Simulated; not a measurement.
# InP: random displacements, part 2 of 2

The task, for InP: see what random moves of the atoms cost.

DFT r2SCAN, scalar-relativistic, plane waves, PAW.

### Step 9. At rms move = 0.480 Å

The COD entry's cell or inner coordinates are ideal or old and differ from later refinements, so a difference from it is no clean test against experiment.

input.yaml

```yaml
crystal:
  lattice:
    - [6.0622515493, -0.0347538029, 0.1053346273]
    - [0.0347538029, -5.5994413118, 0.1088551666]
    - [-0.1053346273, 0.1088551666, -5.6601531298]
  atoms:
    - { symbol: In, position: [0.0661409882, 0.5612879943, 0.483501083] }
    - { symbol: In, position: [0.4759186552, -0.0117360369, 0.3825570848] }
    - { symbol: In, position: [0.4831676323, 0.5345798285, 0.0470454066] }
    - { symbol: In, position: [0.0276980996, -0.0204063422, -0.0008940323] }
    - { symbol: P, position: [0.7051722992, 0.7263451208, 0.7549637444] }
    - { symbol: P, position: [0.2264740085, 0.2430645366, 0.7487757205] }
    - { symbol: P, position: [0.2119817854, 0.6489116409, 0.2868683896] }
    - { symbol: P, position: [0.8034465317, 0.3179532579, 0.2971826033] }
basis:
  ecutwfc: 500
kpoints:
  mp_grid: { grid: [6, 6, 6] }
hamiltonian:
  xc: r2scan
scf:
  occupations: { method: gaussian, width: 0.05 }
output:
  forces: true
  stress: true
  eigenvalues: true
  write_density: true
  write_potential: true
  elf: true
  volumetric_format: npy
```

Launch:

```bash
> dft run input.yaml --threads 2 --pin off --max-ram 5120MiB --backend cpu --events-out ev --progress --plain --runs-dir out
```

What it wrote:

```text
Warning: RAYON_NUM_THREADS=2 ignored (pool sized by the plan → 2); use --threads N
Engine: dft, x86_64-unknown-linux-gnu
Pseudopotentials: kind: paw
Pseudopotential: In, paw, valence charge 13, recommended cutoff 500 eV (meta_gga), In.paw
Pseudopotential: P, paw, valence charge 5, recommended cutoff 500 eV (meta_gga), P.paw
Functional definition: r2SCAN
  parameter k0 = 0.174
  parameter k1 = 0.065
  parameter a1 = 4.9479
  exchange = r2scan_x(k0 = k0, k1 = k1, a1 = a1)
  correlation = r2scan_c
Crystal: 8 atoms, lattice volume = 191.995 Å³
Basis set: ecut = 500 eV, 4863 PW (Γ), exchange–correlation on 180×180×180 points (64 copies of the dense FFT grid, shifted against one another)
Bands: 44, of which v1, the nominal top of the filled ones, is band 36 counted from 1 (35 counted from 0)
Symmetry: 1 space group operations
Space group: P1 (ITA 1), of the structure as read, at distance tolerance 5.8e-5 Å
k-points: 112 of 216 (time reversal used)
Non-local potential: In, projectors of the file, l = 0: 2, l = 1: 2, l = 2: 2, l = 3: 2
Non-local potential: P, projectors of the file, l = 0: 2, l = 1: 2, l = 2: 2
PAW form: soft (Blöchl's): semilocal exchange-correlation on the pseudo side does not see the compensation charge
PAW frozen core: In, regenerated for the run's functional (the file was generated under x = pbe(κ = 0.804, μ = 0.2195149727645171), c = pbe(β = 0.06672455060314922))
PAW frozen core: P, regenerated for the run's functional (the file was generated under x = pbe(κ = 0.804, μ = 0.2195149727645171), c = pbe(β = 0.06672455060314922))
PAW one-centre angular grid: In, 590 points (default); XC on 289 of its mesh's 2783 points in the sphere
PAW one-centre angular grid: P, 302 points (default); XC on 160 Gauss nodes
Initial density: superposition of atomic densities (neutral atoms: chi_scale 0, normalization atom), corrected by the library's trained network
Initial wavefunctions: pseudopotential atomic-orbital guess
Functional: x = r2scan, c = r2scan; τ floored in thin density (d = 2e-4 eV/Å³)
SCF iter   1: F=—  HF=-25467.262789 eV  |F-HF|=—  |Δ(HF+E_count)|=         —  Δρ=8.86e-3  dr2=1.50e-1  dr2_τ=1.88e-1  ethr=1.77e-3  ⟨swp⟩=11.0  Hψ=30044  notcnv=0  defer=67
preconditioner: auto → Kerker (q_TF=auto, 2.317 Å⁻¹)  [metal: Δε(μ)=0.012 eV  Ē_g=14.211 eV  σ=0.050 eV  W_gap=0.13  n_scr=32 (ndim 8)  ℏωp=22.7 eV  f_vac=0.008  D(μ)=1.56/eV (n_scr^D=6)]
SCF iter   2: F=—  HF=-25467.316250 eV  |F-HF|=—  |Δ(HF+E_count)|=   5.35e-2  Δρ=4.71e-3  dr2=4.66e-2  dr2_τ=7.53e-4  ethr=2.09e-4  ⟨swp⟩=3.1  Hψ=8954  notcnv=0  defer=273
SCF iter   3: F=—  HF=-25467.312234 eV  |F-HF|=—  |Δ(HF+E_count)|=   4.02e-3  Δρ=9.67e-4  dr2=3.87e-3  dr2_τ=6.84e-5  ethr=6.48e-5  ⟨swp⟩=3.2  Hψ=10508  notcnv=0  defer=273
SCF iter   4: F=—  HF=-25467.312703 eV  |F-HF|=—  |Δ(HF+E_count)|=   4.69e-4  Δρ=3.19e-4  dr2=4.44e-4  dr2_τ=6.51e-6  ethr=5.38e-6  ⟨swp⟩=2.2  Hψ=6429  notcnv=0  defer=273
SCF iter   5: F=—  HF=-25467.312804 eV  |F-HF|=—  |Δ(HF+E_count)|=   1.01e-4  Δρ=1.07e-4  dr2=5.18e-5  dr2_τ=1.94e-6  ethr=6.17e-7  ⟨swp⟩=3.0  Hψ=10660  notcnv=0  defer=273
SCF iter   6: F=—  HF=-25467.312778 eV  |F-HF|=—  |Δ(HF+E_count)|=   2.65e-5  Δρ=4.37e-5  dr2=6.91e-6  dr2_τ=3.39e-7  ethr=7.20e-8  ⟨swp⟩=3.2  Hψ=10280  notcnv=0  defer=273
SCF iter   7: F=—  HF=-25467.312779 eV  |F-HF|=—  |Δ(HF+E_count)|=   1.19e-6  Δρ=1.39e-5  dr2=7.04e-7  dr2_τ=1.10e-8  ethr=9.59e-9  ⟨swp⟩=2.4  Hψ=9395  notcnv=0  defer=273
SCF iter   8: F=—  HF=-25467.312779 eV  |F-HF|=—  |Δ(HF+E_count)|=   1.35e-7  Δρ=5.31e-6  dr2=1.07e-7  dr2_τ=4.26e-9  ethr=1.39e-10  ⟨swp⟩=21.8  Hψ=45894  notcnv=0
SCF iter   9: F=-25467.312779 eV  HF=-25467.312779 eV  |F-HF|=2.91e-9  |Δ(HF+E_count)|=   1.28e-8  Δρ=1.93e-6  dr2=2.00e-8  dr2_τ=4.34e-10  ethr=1.39e-10  ⟨swp⟩=11.0  Hψ=34467  notcnv=0
SCF 1 converged in 9 iterations: F = -25467.312779 eV  dr2 = 2.00e-8
SCF converged after 9 iterations
Free energy (F): -25467.312779 eV
Harris-Foulkes:  -25467.312779 eV  (|F-HF|=2.91e-9)
Internal energy: -25467.310740 eV  (E = F + TS)
E sigma→0 (E₀):  -25467.311760 eV
Entropy (-TS):   -0.002039 eV (-0.255 meV/atom)
Fermi energy:    7.792574 eV
--- Per-component energies (eV) ---
  E_band       = -252.389902
  E_kinetic    = 1269.627713
  E_local      = -5801.934300  (includes V_loc(G=0)·N_el)
  E_nonlocal   = 1614.206463
  E_hartree    = 2299.789059
  E_xc         = -1043.609338
  E_vxc        = -695.375950  (∫ρ·V_xc dr)
  E_paw        = -19040.576484  (= ΣΔE_a)
  E_vpaw       = -1280.362515  (= ΣTr[D̂ρ^β])
  E_aug_tail   = 0.000033  (compensation charges beyond the density's cutoff)
  E_vtau       = 41.867294  (kinetic-family band-sum trace: ∫τ·v_τ [+ j·A + Jᵃ·Aᵃ] dr)
  E_ewald      = -4768.312701
  E_core_change = 3.498815  (= ΣΔE_core)
  E_smearing   = -0.002039  (= −TS)
  E_closure    = -0.000000  (closes the sum)
  Σ components = -25467.312779   (vs F -25467.312779, Δ=0.00e0)
--- Forces (eV/Å), atoms counted from 1 ---
  atom   1  In   -32.15675568    17.77375181   -42.71250577
  atom   2  In     1.36900674    -1.52039073    -2.53436126
  atom   3  In     3.01409124     2.67784468     2.77731462
  atom   4  In    -2.12064493    -0.20155178    -0.12399878
  atom   5  P      1.17402723    -1.56889335     0.84245355
  atom   6  P      1.84335326     0.18381639     0.16961511
  atom   7  P     29.89558269   -20.76603918    39.28254938
  atom   8  P     -3.01866062     3.42146356     2.29894206
  max |Σ_I F_I| component: 8.91e-6 eV/Å
--- Stress (GPa, compression-positive) ---
       28.471985     -16.095939      32.323325
      -16.095938      11.377701     -16.465250
       32.323327     -16.465252      41.379523
  P = ⅓ Tr σ = 27.0764 GPa (270.764 kbar)
--- Band table (eV; the first three rows and the last of 112) ---
  k-point 0: bands = ["-13.2306", "-11.3842", "-11.3558", "-9.7980", "-9.6305", "-8.1347", "-7.7763", "-7.6612", "-7.5781", "-7.5505", "-7.5072", "-7.4880", "-7.4409", "-7.4206", "-7.4154", "-7.3735", "-7.3331", "-7.3041", "-7.2918", "-7.2622", "-5.4118", "-2.6613", "-2.0757", "-1.8228", "0.2023", "1.6160", "2.1505", "4.4513", "4.5248", "4.8267", "5.1086", "5.3295", "5.9386", "7.1017", "7.2287", "7.2852", "7.6868", "8.3912", "8.8086", "9.3013", "9.7190", "10.2339", "11.3808", "12.1809"]
  k-point 1: bands = ["-13.2304", "-11.3839", "-11.3556", "-9.7978", "-9.6303", "-8.1361", "-7.7729", "-7.6593", "-7.5778", "-7.5479", "-7.5067", "-7.4872", "-7.4484", "-7.4210", "-7.4144", "-7.3753", "-7.3356", "-7.3073", "-7.2919", "-7.2624", "-5.3443", "-2.7399", "-2.2197", "-1.7861", "0.3199", "1.6891", "2.3813", "3.9764", "4.4367", "4.6858", "5.0698", "5.4355", "5.7949", "6.6285", "7.2765", "7.5711", "7.8278", "8.6801", "8.8845", "9.4709", "10.1253", "10.5385", "11.5457", "12.3005"]
  k-point 2: bands = ["-13.2299", "-11.3832", "-11.3552", "-9.7974", "-9.6300", "-8.1389", "-7.7656", "-7.6553", "-7.5778", "-7.5418", "-7.5047", "-7.4861", "-7.4640", "-7.4220", "-7.4135", "-7.3786", "-7.3408", "-7.3133", "-7.2922", "-7.2627", "-5.1847", "-3.0558", "-2.2878", "-1.7288", "0.4969", "1.8705", "2.8493", "3.4375", "4.0001", "4.5231", "4.8302", "5.6830", "5.8437", "6.0788", "6.9776", "7.3296", "7.9143", "9.3069", "9.8284", "10.1566", "10.6816", "11.2531", "11.7791", "12.5548"]
  k-point 111: bands = ["-13.2302", "-11.3825", "-11.3548", "-9.7995", "-9.6294", "-8.1601", "-7.7643", "-7.6432", "-7.5767", "-7.5475", "-7.5069", "-7.4897", "-7.4604", "-7.4368", "-7.4149", "-7.3879", "-7.3420", "-7.3040", "-7.2880", "-7.2585", "-4.6619", "-3.0173", "-2.4740", "-2.1514", "0.3585", "1.0139", "1.2676", "2.8907", "5.0965", "5.6856", "6.1488", "6.3443", "6.7105", "7.1835", "7.2713", "7.5713", "8.1013", "8.5842", "8.8154", "10.0029", "10.4873", "11.3956", "12.3085", "12.6063"]
```

It took 80 s on 2 threads of Intel Xeon 6975P-C (Granite Rapids), shared host; peak memory 1.3 GiB.

Density in a lattice plane of the grid's cell (edges 6.06 and 5.66 Å, at 0.535 of the third edge), which holds In.

Values in e/Å³, 12 rows by 12 columns:
```
0.03 0.04 0.06 0.11 0.28 1.14 1.67 0.62 0.27 0.15 0.08 0.04
0.05 0.06 0.08 0.10 0.13 0.19 0.25 0.29 0.32 0.26 0.14 0.07
0.10 0.13 0.14 0.11 0.08 0.08 0.11 0.22 0.34 0.33 0.20 0.11
0.27 0.40 0.28 0.14 0.06 0.04 0.06 0.14 0.24 0.26 0.20 0.18
1.61 3.10 1.08 0.23 0.07 0.03 0.04 0.07 0.12 0.15 0.17 0.34
5.48 9.92 2.87 0.43 0.13 0.04 0.03 0.04 0.07 0.12 0.20 0.70
3.83 6.36 2.12 0.71 0.28 0.09 0.04 0.04 0.08 0.16 0.26 0.64
0.77 1.32 1.18 0.82 0.47 0.18 0.09 0.09 0.14 0.22 0.29 0.36
0.26 0.57 0.78 0.77 0.59 0.35 0.28 0.21 0.20 0.23 0.22 0.19
0.11 0.27 0.49 0.60 0.60 1.33 2.23 0.80 0.25 0.17 0.13 0.09
0.05 0.10 0.19 0.29 0.76 5.49 9.68 2.72 0.32 0.12 0.06 0.04
0.02 0.04 0.07 0.15 0.69 5.26 8.70 2.32 0.30 0.10 0.05 0.03
```
Columns run along the first of these edges and rows up along the second, over one cell in 12 and 12 even steps from the bottom left corner. Atoms in the plane (fractional): In at (0.07, 0.48), In at (0.48, 0.05).

ELF in the same plane.

Ten even steps from '0' (0.00) to '9' (0.84):
```
000001222221122234421100
000112222222223467654210
011233332222236899886421
123444432212357999998642
233444321101357999998643
222233321000246889987532
222222221000124666655322
100123331000012233333222
000013454200000011223222
000024676420000012344322
211247898631001134566432
334578899752112356777643
357887899752222467877543
368988998532222357876432
257899985322222235665311
135788753210002223432100
012345422100001222211000
000011222200002222210000
```
Columns run along the first of these edges and rows up along the second, over one cell in 24 and 18 even steps from the bottom left corner. Atoms in the plane (fractional): In at (0.07, 0.48), In at (0.48, 0.05).

Both are smooth fields of the valence electrons: close to the nuclei they are not physical.

Maxima of ELF outside the ion cores: 0.92 in the shell around P, 0.9 Å from P; 0.90 on the P–In line, 0.9 Å from P; 0.81 beside P, off the lines to its neighbours, 0.9 Å from P.

### Step 10. Point rms move = 0.169 Å

input.yaml

```yaml
crystal:
  lattice:
    - [5.861, 0.0, 0.0]
    - [0.0, -5.861, 0.0]
    - [0.0, 0.0, -5.861]
  atoms:
    - { symbol: In, position: [-0.0062608284, 0.5143730143, 0.5224896164] }
    - { symbol: In, position: [0.485873088, 0.0187559061, 0.4966747947] }
    - { symbol: In, position: [0.5166726756, 0.4855382455, 0.0014881354] }
    - { symbol: In, position: [-0.0025781886, 0.0238946064, 0.0344316405] }
    - { symbol: P, position: [0.7450111277, 0.7309806242, 0.7426730669] }
    - { symbol: P, position: [0.2258667455, 0.2431374456, 0.7344754908] }
    - { symbol: P, position: [0.2658949071, 0.7559609999, 0.2384217497] }
    - { symbol: P, position: [0.7695204731, 0.227359158, 0.2293455055] }
basis:
  ecutwfc: 500
kpoints:
  mp_grid: { grid: [6, 6, 6] }
hamiltonian:
  xc: r2scan
scf:
  occupations: { method: gaussian, width: 0.05 }
output:
  forces: true
  stress: true
  eigenvalues: true
```

Launch:

```bash
> dft run input.yaml --threads 2 --pin off --max-ram 5120MiB --backend cpu --events-out ev --progress --plain --runs-dir out
```

What it wrote, shortened:

```text
[...]
SCF converged after 7 iterations
Free energy (F): -25485.102990 eV
[...]
E sigma→0 (E₀):  -25485.102990 eV
Fermi energy:    7.485399 eV
[...]
--- Forces (eV/Å), atoms counted from 1 ---
  atom   1  In     0.96161964     0.40429850     2.21181811
  atom   2  In     0.92405384     0.96802574     0.04902494
  atom   3  In    -0.84967664     0.04736101     0.46850591
  atom   4  In     3.43975633     4.17678711     4.04101717
  atom   5  P     -0.90608221    -2.28607344    -0.98890611
  atom   6  P      0.82275644    -0.18612653    -1.26260993
  atom   7  P     -0.54339310     0.73188348    -0.37809789
  atom   8  P     -3.84905002    -3.85618409    -4.14079026
[...]
--- Stress (GPa, compression-positive) ---
        5.593043       6.103303       4.878079
        6.103304       4.520180       3.028582
        4.878079       3.028582       3.999578
  P = ⅓ Tr σ = 4.7043 GPa (47.043 kbar)
--- Band table (eV; the first three rows and the last of 112) ---
[...]
```

Wall time 45 s (2 threads of Intel Xeon 6975P-C (Granite Rapids), shared host); peak memory 1.3 GiB.

### Step 11. rms move = 0.091 Å

input.yaml

```yaml
crystal:
  lattice:
    - [5.8382377705, -0.0105090111, -0.1375000739]
    - [0.0105090111, -5.5636728655, -0.0564071455]
    - [0.1375000739, -0.0564071455, -5.8732663123]
  atoms:
    - { symbol: In, position: [-0.0085989705, 0.5072922037, 0.4980478119] }
    - { symbol: In, position: [0.500467861, -0.0066872067, 0.5215681181] }
    - { symbol: In, position: [0.5209875186, 0.4848095787, -0.0069835797] }
    - { symbol: In, position: [-0.0001740508, 0.0018594252, 0.0002450253] }
    - { symbol: P, position: [0.7420928303, 0.7457723949, 0.739788055] }
    - { symbol: P, position: [0.2488191538, 0.24437028, 0.749887619] }
    - { symbol: P, position: [0.2534904021, 0.7586008528, 0.2507067599] }
    - { symbol: P, position: [0.7429152555, 0.2639824714, 0.2467401906] }
basis:
  ecutwfc: 500
kpoints:
  mp_grid: { grid: [6, 6, 6] }
hamiltonian:
  xc: r2scan
scf:
  occupations: { method: gaussian, width: 0.05 }
output:
  forces: true
  stress: true
  eigenvalues: true
```

Launch:

```bash
> dft run input.yaml --threads 2 --pin off --max-ram 5120MiB --backend cpu --events-out ev --progress --plain --runs-dir out
```

What it wrote, shortened:

```text
Warning: RAYON_NUM_THREADS=2 ignored (pool sized by the plan → 2); use --threads N
[...]
Pseudopotentials: kind: paw
Pseudopotential: In, paw, valence charge 13, recommended cutoff 500 eV (meta_gga), In.paw
Pseudopotential: P, paw, valence charge 5, recommended cutoff 500 eV (meta_gga), P.paw
Functional definition: r2SCAN
[...]
Crystal: 8 atoms, lattice volume = 190.651 Å³
Basis set: ecut = 500 eV, 4853 PW (Γ), exchange–correlation on 180×180×180 points (64 copies of the dense FFT grid, shifted against one another)
Bands: 44, of which v1, the nominal top of the filled ones, is band 36 counted from 1 (35 counted from 0)
Symmetry: 1 space group operations
Space group: P1 (ITA 1), of the structure as read, at distance tolerance 5.8e-5 Å
k-points: 112 of 216 (time reversal used)
[...]
SCF converged after 6 iterations
Free energy (F): -25486.040921 eV
[...]
E sigma→0 (E₀):  -25486.040921 eV
Fermi energy:    8.272010 eV
[...]
--- Forces (eV/Å), atoms counted from 1 ---
  atom   1  In     0.89094593     0.74840623     0.50262474
  atom   2  In    -0.50837433    -0.29003554     1.79328939
  atom   3  In    -2.18092656    -0.50992927     0.01378482
  atom   4  In    -0.53085748     0.61428976    -0.35929880
  atom   5  P      1.15803776    -0.69185703    -1.10396051
  atom   6  P     -0.18221224    -1.36135966     0.01109621
  atom   7  P      0.50626796     0.24158505     0.30752038
  atom   8  P      0.84717602     1.24885231    -1.16510726
[...]
--- Stress (GPa, compression-positive) ---
        6.787902       1.996615       2.581962
        1.996615       8.422402      -3.138810
        2.581963      -3.138809       6.682105
  P = ⅓ Tr σ = 7.2975 GPa (72.975 kbar)
--- Band table (eV; the first three rows and the last of 112) ---
[...]
```

Run time: 36 s. Hardware: 2 threads of Intel Xeon 6975P-C (Granite Rapids), shared host; peak memory 1.3 GiB.

### Step 12. The scan collected

The scan, with free energies counted from the undisturbed cell:

```
rms move (Å)  ΔE (meV/atom)  largest force (eV/Å)  shortest distance (Å)  pressure (GPa)  gap on the mesh (eV)
       0.000            0.0                  0.00                   2.54             1.7                  1.17
       0.049           19.4                  0.93                   2.46             2.7                  1.15
       0.091          111.6                  2.24                   2.35             7.3                  1.17
       0.093           30.9                  1.38                   2.47             1.9                  1.06
       0.169          228.8                  6.84                   2.12             4.7                  0.91
       0.234          280.4                  6.76                   2.14             5.1                  0.95
       0.366         1287.3                 21.38                   1.85            14.1                  0.15
       0.445         1434.3                 23.19                   1.79            18.9                  0.41
       0.480         2452.6                 56.34                   1.54            27.1                  0.00
```

Where the gap reads zero, the mesh chosen for the insulator is on the coarse side.

### Step 13. Outcome

The summary covers parts 1 to 2.

| quantity | value |
| --- | --- |
| costliest cell | 2452.6 meV/atom at an rms move of 0.480 Å |

**Reading.** The cost runs from 19.4 to 2452.6 meV/atom. Energy over the square of the rms move lies between 3.6 and 13.5 eV/Å² per atom; a harmonic solid under isotropic random moves would keep it roughly constant, while strain and close contacts change it. The gap on the mesh, 1.17 eV at the start, reads zero at rms move = 0.480. Where forces pass 15 eV/Å atoms stand far too close, the PAW spheres overlap strongly and those numbers are rough.

Spin-orbit coupling is left out, though the cell holds In; it can move the gap.
